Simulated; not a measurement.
# TiO+ (sextet): one geometry, many settings

Aim: run TiO+ (sextet) at one geometry under a spread of methods and options, and see what each costs and gives.

The runs use an electronic-structure code, Gaussian basis; the settings change from run to run.

15 further runs of the same task are left out: 7 for a known fault of the program, 4 that didn't finish, 4 set aside as unsound or not needed. Runs told in other sessions of the task aren't counted.

## (1) What is computed

The geometry is a PBE0/def2-TZVP stationary point (not a proven minimum) of the parent state, kept for this charge and spin.

2 atoms, charge 1, spin multiplicity 6.

Atoms are counted from 1 here; the program's logs count them from 0.

Bond lengths: Ti1–O2 1.842 Å.

## (2) NEVPT2(5,6)/STO-3G

The input, in.yaml:

```yaml
crystal:
  periodic: [false, false, false]
  atoms:
    - {symbol: Ti, position_ang: [0.000000, 0.000000, 0.000000]}
    - {symbol: O, position_ang: [0.000000, 0.000000, 1.841600]}
basis:
  gaussian: {orbitals: STO-3G, point_charges: [{charge: 0.50, position_ang: [2.667, -0.108, 0.277]}]}
total_charge: 1
magnetization: {spin_polarized: false, initial_magnetization: 5}
correlation: {method: sc_nevpt2, electrons: all, active_space: {window: {electrons: 5, orbitals: 6}}}
scf: {lower_state_search: off}
```

On the command line:

```
> dft run in.yaml --threads 1 --pin off --events-out ev --progress --plain --max-ram 2393MiB
```

Log:

```text
Functional definition: HF
  name "HF"
  cite "Fock, Z. Phys. 61, 126 (1930) doi:10.1007/BF01340294"
  parent pbe
  exchange = exact_x
  correlation = 0
these checks for a lower state are left out or cut short: stability, starts, cluster_reference, orbital_swaps, neighbouring_geometries, increment
309 factors; integrals over basis functions are off by at most 1.5e-4 eV
mean field evaluation 1: about -24847.3828 eV, gradient 7.7e0 eV
mean field evaluation 2: about -24847.4089 eV, gradient 7.6e0 eV
mean field evaluation 4: about -24847.8764 eV, gradient 7.1e-1 eV
mean field evaluation 8: about -24847.9100 eV, gradient 3.6e-1 eV
mean field evaluation 16: about -24848.2819 eV, gradient 1.1e-1 eV
mean field -24848.29355309 eV, -913.1579452977 hartree, gradient 5.0e-6 eV, S^2 8.750000; 0 other end points of the search recorded, 0 dependent functions left out
reference -24848.29355309 eV, -913.1579452977 hartree; 17, 12 occupied and 6, 11 virtual orbitals, 309 factors
state -24848.29355309 eV, -913.1579452977 hartree
state -24848.29355309 eV, -913.1579452977 hartree; corrected -24849.66165626 eV, -913.2082221620 hartree
WARN: 1 active orbitals are nearly empty or full. The corrections depend on them more than the energy does, and are more stable in an active space without them
Total energy: -24849.66165626 eV, -913.2082221620 hartree
Checks for a lower state left out: stability, starts, cluster_reference, orbital_swaps, neighbouring_geometries, increment
```

It took 0.51 s on 1 thread of Arm Neoverse V1, shared host.

From the report: 6 determinants; active occupations 1.00, 1.00, 1.00, 1.00, 1.00, 0.00. The report marks this result as in doubt.

## (3) CASSCF(7,8)/def2-SVP

The input, in.yaml:

```yaml
crystal:
  periodic: [false, false, false]
  atoms:
    - {symbol: Ti, position_ang: [0.000000, 0.000000, 0.000000]}
    - {symbol: O, position_ang: [0.000000, 0.000000, 1.841600]}
basis:
  gaussian: {orbitals: def2-SVP, fitting: {mean_field: def2-universal-jkfit}}
total_charge: 1
magnetization: {spin_polarized: false, initial_magnetization: 5}
correlation: {active_space: {window: {electrons: 7, orbitals: 8}}}
accuracy: high
output: {forces: true}
```

Launched as before.

Log, shortened:

```text
Functional definition: HF
  name "HF"
  cite "Fock, Z. Phys. 61, 126 (1930) doi:10.1007/BF01340294"
  parent pbe
[...]
341 factors; integrals over basis functions are off by at most 2.2e-1 eV
[...]
mean field -25109.11756253 eV, -922.7430508517 hartree, gradient 1.6e-8 eV, S^2 8.750000; 33 other end points of the search recorded, 0 dependent functions left out
reference -25109.11756253 eV, -922.7430508517 hartree; 17, 12 occupied and 28, 33 virtual orbitals, 341 factors
state -25109.69684056 eV, -922.7643389268 hartree
[...]
Total energy: -25109.69684056 eV, -922.7643389268 hartree
Atom 0 at     0.000000     0.000000     0.000000 Å, force    -0.000000    -0.000000    -8.637064 eV/Å
Atom 1 at     0.000000     0.000000     1.841600 Å, force     0.000000     0.000000     8.637064 eV/Å
Dipole moment:     0.000068    -0.000079    -0.152843 e Å
```

Run time: 22 s. Hardware: 1 thread of Arm Neoverse V1, shared host.

From the report: 224 determinants; active occupations 1.99, 1.00, 1.00, 1.00, 1.00, 1.00, 0.01, 0.00.

## (4) HF (ROHF)/6-31G

The input, in.yaml:

```yaml
crystal:
  periodic: [false, false, false]
  atoms:
    - {symbol: Ti, position_ang: [0.000000, 0.000000, 0.000000]}
    - {symbol: O, position_ang: [0.000000, 0.000000, 1.841600]}
basis:
  gaussian: {orbitals: 6-31G}
total_charge: 1
magnetization: {spin_polarized: false, initial_magnetization: 5}
hamiltonian: {xc: hf}
scf: {lower_state_search: light}
output: {forces: true, orbitals: {seedname: orbitals}}
```

The command is unchanged.

Log, shortened:

```text
Functional definition: HF
  name "HF"
  cite "Fock, Z. Phys. 61, 126 (1930) doi:10.1007/BF01340294"
  parent pbe
[...]
479 factors; integrals over basis functions are off by at most 4.2e-4 eV
[...]
mean field -25111.72749256 eV, -922.8389640115 hartree, gradient 3.6e-6 eV, S^2 8.750000; 8 other end points of the search recorded, 0 dependent functions left out
[...]
reference -25111.72749256 eV, -922.8389640115 hartree; 17, 12 occupied and 21, 26 virtual orbitals, 479 factors
Total energy: -25111.72749256 eV, -922.8389640115 hartree
Atom 0 at     0.000000     0.000000     0.000000 Å, force    -0.000000    -0.000000    -9.383568 eV/Å
Atom 1 at     0.000000     0.000000     1.841600 Å, force     0.000000     0.000000     9.383568 eV/Å
Dipole moment:    -0.000000     0.000000    -0.194753 e Å
```

Wall time 2.5 s (1 thread of Arm Neoverse V1, shared host).

## (5) MP2 on UHF/def2-SVP

The input, in.yaml:

```yaml
crystal:
  periodic: [false, false, false]
  atoms:
    - {symbol: Ti, position_ang: [0.000000, 0.000000, 0.000000]}
    - {symbol: O, position_ang: [0.000000, 0.000000, 1.841600]}
basis:
  gaussian: {orbitals: def2-SVP}
total_charge: 1
magnetization: {spin_polarized: true, initial_magnetization: 5}
correlation: {method: mp2, electrons: all}
output: {forces: true}
```

The command is unchanged.

Log, shortened:

```text
Functional definition: HF
  name "HF"
  cite "Fock, Z. Phys. 61, 126 (1930) doi:10.1007/BF01340294"
  parent pbe
[...]
476 factors; integrals over basis functions are off by at most 1.4e-3 eV
[...]
mean field -25109.32520338 eV, -922.7506815125 hartree, gradient 3.9e-6 eV, S^2 8.757016; 31 other end points of the search recorded, 0 dependent functions left out
reference -25109.32520338 eV, -922.7506815125 hartree; 17, 12 occupied and 28, 33 virtual orbitals, 476 factors
second order -7.18073140 eV of doubles, -0.00000000 eV of singles
[...]
Total energy: -25116.50593478 eV, -923.0145685240 hartree
Atom 0 at     0.000000     0.000000     0.000000 Å, force    -0.000000    -0.000000    -7.702570 eV/Å
Atom 1 at     0.000000     0.000000     1.841600 Å, force     0.000000     0.000000     7.702570 eV/Å
Dipole moment:    -0.000000     0.000000    -0.229686 e Å
```

Wall time 6.5 s (1 thread of Arm Neoverse V1, shared host).

From the report: ⟨S²⟩ of the determinant 8.757 (pure sextet: 8.75).

## (6) MP2 on ROHF/def2-SVP

Edit in.yaml of step 5 so:

```diff
@@ -8,4 +8,5 @@
 total_charge: 1
-magnetization: {spin_polarized: true, initial_magnetization: 5}
-correlation: {method: mp2, electrons: all}
+magnetization: {spin_polarized: false, initial_magnetization: 5}
+correlation: {method: mp2, electrons: outside_noble_gas}
+accuracy: high
 output: {forces: true}
```

Same command.

Log, shortened:

```text
Functional definition: HF
  name "HF"
  cite "Fock, Z. Phys. 61, 126 (1930) doi:10.1007/BF01340294"
  parent pbe
[...]
908 factors; integrals over basis functions are off by at most 4.0e-9 eV
[...]
mean field -25109.11955278 eV, -922.7431239921 hartree, gradient 2.7e-8 eV, S^2 8.750000; 34 other end points of the search recorded, 0 dependent functions left out
[...]
10 core orbitals not correlated: weight in the atoms' cores, before any rotation towards them, 0.971 or more for the frozen orbitals, at most 0.026 for the correlated occupied ones
reference -25109.11955278 eV, -922.7431239921 hartree; 7, 2 occupied and 28, 33 virtual orbitals, 908 factors
second order -3.21590776 eV of doubles, -0.09609724 eV of singles
[...]
Total energy: -25112.43155778 eV, -922.8648379309 hartree
Atom 0 at     0.000000     0.000000     0.000000 Å, force     0.000000    -0.000000    -8.098598 eV/Å
Atom 1 at     0.000000     0.000000     1.841600 Å, force    -0.000000     0.000000     8.098598 eV/Å
Dipole moment:     0.000000     0.000000    -0.222282 e Å
```

Run time: 13 s. Hardware: 1 thread of Arm Neoverse V1, shared host.

## (7) BCCD(T) on UHF/6-31G

The input, in.yaml:

```yaml
crystal:
  periodic: [false, false, false]
  atoms:
    - {symbol: Ti, position_ang: [0.000000, 0.000000, 0.000000]}
    - {symbol: O, position_ang: [0.000000, 0.000000, 1.841600]}
basis:
  gaussian: {orbitals: 6-31G}
total_charge: 1
magnetization: {spin_polarized: true, initial_magnetization: 5}
correlation: {method: bccd_t, electrons: valence, diis_vectors: 12}
output: {forces: true}
```

Same command.

Log, shortened:

```text
Functional definition: HF
  name "HF"
  cite "Fock, Z. Phys. 61, 126 (1930) doi:10.1007/BF01340294"
  parent pbe
[...]
479 factors; integrals over basis functions are off by at most 4.2e-4 eV
[...]
mean field -25111.79403788 eV, -922.8414095067 hartree, gradient 3.1e-6 eV, S^2 8.753912; 55 other end points of the search recorded, 0 dependent functions left out
determinant -25111.79403788 eV, -922.8414095067 hartree, with singles and doubles -25117.40708811 eV, -923.0476852979 hartree
determinant -25111.66887318 eV, -922.8368097889 hartree, with singles and doubles -25117.30220074 eV, -923.0438307583 hartree
determinant -25111.58577968 eV, -922.8337561589 hartree, with singles and doubles -25117.27722235 eV, -923.0429128192 hartree
determinant -25111.51305114 eV, -922.8310834344 hartree, with singles and doubles -25117.13975641 eV, -923.0378610393 hartree
[...]
determinant -25111.03859398 eV, -922.8136474553 hartree, with singles and doubles -25116.92922408 eV, -923.0301241189 hartree
6 core orbitals not correlated: weight in the atoms' cores, before any rotation towards them, 1.000 or more for the frozen orbitals, at most 0.000 for the correlated occupied ones
reference -25111.79403788 eV, -922.8414095067 hartree; 11, 6 occupied and 21, 26 virtual orbitals, 479 factors
second order -4.85053174 eV of doubles, -0.00000000 eV of singles
cycle   1  -5.61227950 eV  change    4.8e-3 eV  update   3.9e-3
[...]
cycle  22  -5.61015272 eV  change   -3.0e-8 eV  update   1.1e-7
perturbative correction -0.08702654 eV, -0.0031981665 hartree
[...]
Total energy: -25117.49121714 eV, -923.0507769827 hartree
Atom 0 at     0.000000     0.000000     0.000000 Å, force     0.000000     0.000000    -9.147984 eV/Å
Atom 1 at     0.000000     0.000000     1.841600 Å, force    -0.000000     0.000000     9.147984 eV/Å
Dipole moment:    -0.000000    -0.000000    -0.210887 e Å
```

Run time: 47 s. Hardware: 1 thread of Arm Neoverse V1, shared host.

From the report: ⟨S²⟩ of the determinant 8.754 (pure sextet: 8.75); correlation -5.6972 eV; largest double amplitude 0.03.

## (8) CCSD on UHF/def2-SVP

The input, in.yaml:

```yaml
crystal:
  periodic: [false, false, false]
  atoms:
    - {symbol: Ti, position_ang: [0.000000, 0.000000, 0.000000]}
    - {symbol: O, position_ang: [0.000000, 0.000000, 1.841600]}
basis:
  gaussian: {orbitals: def2-SVP}
total_charge: 1
magnetization: {spin_polarized: true, initial_magnetization: 5}
correlation: {method: ccsd, electrons: all}
output: {forces: true}
```

The command is unchanged.

Log, shortened:

```text
Functional definition: HF
  name "HF"
  cite "Fock, Z. Phys. 61, 126 (1930) doi:10.1007/BF01340294"
  parent pbe
[...]
476 factors; integrals over basis functions are off by at most 1.4e-3 eV
[...]
mean field -25109.32520338 eV, -922.7506815125 hartree, gradient 3.9e-6 eV, S^2 8.757016; 48 other end points of the search recorded, 0 dependent functions left out
determinant -25109.32520338 eV, -922.7506815125 hartree, with singles and doubles -25117.44548998 eV, -923.0490965407 hartree
determinant -25109.19678787 eV, -922.7459623292 hartree, with singles and doubles -25117.33478015 eV, -923.0450280296 hartree
determinant -25109.12078449 eV, -922.7431692566 hartree, with singles and doubles -25117.33044054 eV, -923.0448685519 hartree
determinant -25108.97534594 eV, -922.7378244885 hartree, with singles and doubles -25117.10747507 eV, -923.0366747218 hartree
[...]
determinant -25108.72433106 eV, -922.7285998619 hartree, with singles and doubles -25116.94692333 eV, -923.0307745543 hartree
determinant -25108.64631209 eV, -922.7257327176 hartree, with singles and doubles -25117.09080210 eV, -923.0360620015 hartree
determinant -25108.56252507 eV, -922.7226536013 hartree, with singles and doubles -25116.92971942 eV, -923.0301423222 hartree
reference -25109.32520338 eV, -922.7506815125 hartree; 17, 12 occupied and 28, 33 virtual orbitals, 476 factors
second order -7.18073140 eV of doubles, -0.00000000 eV of singles
cycle   1  -8.12784608 eV  change    4.0e-6 eV  update   5.4e-6
[...]
cycle  11  -8.12784233 eV  change   -1.3e-8 eV  update   1.2e-7
[...]
Total energy: -25117.45304571 eV, -923.0493742087 hartree
Atom 0 at     0.000000     0.000000     0.000000 Å, force    -0.000000     0.000000    -7.809192 eV/Å
Atom 1 at     0.000000     0.000000     1.841600 Å, force     0.000000    -0.000000     7.809192 eV/Å
Dipole moment:    -0.000000     0.000000    -0.217971 e Å
```

Run time: 3.6 min. Hardware: 1 thread of Arm Neoverse V1, shared host.

From the report: ⟨S²⟩ of the determinant 8.757 (pure sextet: 8.75); correlation -8.1278 eV; T1 0.017; largest double amplitude 0.04.

## (9) All runs side by side

 † marks a result that the program doubts.

```tsv
level	correlated	functions	energy (eV)	time
NEVPT2(5,6)/STO-3G (beside a point charge) †	all	23	-24849.6617	0.51 s
CASSCF(7,8)/def2-SVP		45	-25109.6968	22 s
HF (ROHF)/6-31G		38	-25111.7275	2.5 s
MP2 on UHF/def2-SVP	all	45	-25116.5059	6.5 s
MP2 on ROHF/def2-SVP	outside noble gas	45	-25112.4316	13 s
BCCD(T) on UHF/6-31G	valence	38	-25117.4912	47 s
CCSD on UHF/def2-SVP	all	45	-25117.4530	3.6 min
```

## (10) What came out

```
quantity                                                 value
    runs                                                     7
quickest  NEVPT2(5,6)/STO-3G (beside a point charge) †, 0.51 s
 slowest                         CCSD on UHF/def2-SVP, 3.6 min
```

What this shows: Total energies in different bases, with other cores or another treatment of relativity can't be set against each other. CCSD on UHF/def2-SVP took 421 times as long as NEVPT2(5,6)/STO-3G (beside a point charge) †; the jobs differ in more than the method.
